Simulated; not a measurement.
**TiRe (Pm-3m): frozen displacement of one atom**

Wanted for TiRe (Pm-3m): a frozen displacement of one atom.

Computed with an electronic-structure code through its Python package. Level of theory: DFT LDA, plane waves, PAW.

**1. The structure**

The structure is cubic, space group Pm-3m (No. 221). Conventional cell: a = 3.118 Å, b = 3.118 Å, c = 3.118 Å, α = 90.00°, β = 90.00°, γ = 90.00°. Around Ti (site symmetry m-3m) lie 8 Re at 2.70 Å. Re (site symmetry m-3m) has 8 Ti at 2.70 Å as nearest neighbours.

No structure file is read: the coordinates are typed or built in the script.

**2. The script**

The input, push_tire.py:

```python
import dft as az
import numpy as np

lattice = az.Lattice.of(
    (3.118, 0.0, 0.0),
    (0.0, 3.118, 0.0),
    (0.0, 0.0, 3.118),
)
sites = [
    ("Ti", (0.5, 0.5, 0.5)),
    ("Re", (0.0, 0.0, 0.0)),
]
structure = az.Crystal(lattice=lattice)
for symbol, position in sites:
    structure = structure.atom(symbol, position)

inverse = np.linalg.inv(np.array(structure.lattice.vectors))
home = np.array(structure.sites[0].position)
values = np.linspace(-0.05, 0.05, 5)
energies, pulls = [], []
for shift in values:
    moved = structure.move(0, to=home + shift * inverse[2])
    setup = moved.calculation().kpoints(8, 8, 8).functional(az.Functional.LDA).occupations("cold").forces()
    report = setup.run(threads=1).report
    energies.append(report["free_energy_ev"])
    pulls.append(report["forces_ev_ang"][0][2])

print("shift (A)   dE (eV)   force along z (eV/A)")
for shift, e, f in zip(values, energies, pulls):
    print(f"{shift:8.3f} {e - energies[2]:10.5f} {f:12.4f}")
print(f"stiffness from energies {2 * np.polyfit(values, energies, 2)[0]:.3f}, from forces {-np.polyfit(values, pulls, 1)[0]:.3f} eV/A^2")
```

**3. The calls as engine input**

The engine receives this input (first run):

```yaml
crystal:
  lattice:
    - [3.118, 0.0, 0.0]
    - [0.0, 3.118, 0.0]
    - [0.0, 0.0, 3.118]
  atoms:
    - { symbol: Ti, position: [0.5, 0.5, 0.4839640795381655] }
    - { symbol: Re, position: [0.0, 0.0, 0.0] }
kpoints:
  mp_grid:
    grid: [8, 8, 8]
hamiltonian:
  xc: lda
scf:
  occupations:
    method: cold
output:
  forces: true
```

**4. Launch**

Launch:

```bash
$ python push_tire.py
```

Standard output:

```text
DeckWarning: basis.ecutwfc = 420 eV, auto-derived from the records' recommended cutoffs: set by Ti (normal level)
shift (A)   dE (eV)   force along z (eV/A)
  -0.050    0.01098       0.4379
  -0.025    0.00282       0.2198
   0.000    0.00000      -0.0000
   0.025    0.00282      -0.2198
   0.050    0.01098      -0.4379
stiffness from energies 8.748, from forces 8.764 eV/A^2
```

(Warnings from the package without file and line.)

Run time: 13 s. Hardware: 1 thread of Arm Neoverse V1, shared host; peak memory 0.41 GiB.

**5. Inputs of later runs**

The engine's inputs for some of the other runs:

Run 2, against run 1:

```diff
@@ -7 +7 @@
-    - { symbol: Ti, position: [0.5, 0.5, 0.4839640795381655] }
+    - { symbol: Ti, position: [0.5, 0.5, 0.4919820397690827] }
```

Run 3, against run 1:

```diff
@@ -7 +7 @@
-    - { symbol: Ti, position: [0.5, 0.5, 0.4839640795381655] }
+    - { symbol: Ti, position: [0.5, 0.5, 0.5] }
```

Run 4, against run 1:

```diff
@@ -7 +7 @@
-    - { symbol: Ti, position: [0.5, 0.5, 0.4839640795381655] }
+    - { symbol: Ti, position: [0.5, 0.5, 0.5080179602309173] }
```

Lines on the test bed's own set-up are left out of the output.

**6. Run by run**

The 5 runs, in the order started:

```
run  shift of atom 1 from run 1 (Å)  energy from run 3 (meV/atom)  SCF cycles  CPU time (s)
  1                           0.000                          5.49           5           2.6
  2                           0.025                          1.41           6           2.9
  3                           0.050                          0.00           6          0.82
  4                           0.075                          1.41           6           2.9
  5                           0.100                          5.49           5           2.5
```

Energies are free energies F = E - TS of the smeared occupations. 

**7. Summary of results**

```
                                    quantity          value
                               runs compared              5
                             range of energy  5.49 meV/atom
lowest point, shift of atom 1 from run 1 (Å)          0.050
```

What this shows: The curvature of the energy gives 8.748 eV/Å² and the slope of the force 8.764 eV/Å², a positive curvature. Reading the output:
- Spin is left out of this run.
- The mesh is modest for a metal, so energies can be off by several to tens of meV an atom and pressures by half a GPa or more; differences at equal mesh fare better.
- In a metal a curvature from energy changes of a few meV or less hangs on mesh and smearing, in size and even in sign.
- Spin-orbit coupling, which matters for elements this heavy, is left out.
- All periodic images of the atom move with it, so the curvature is one diagonal element of the zone-centre force constants and no normal mode; a positive value doesn't exclude soft modes in which several atoms move.
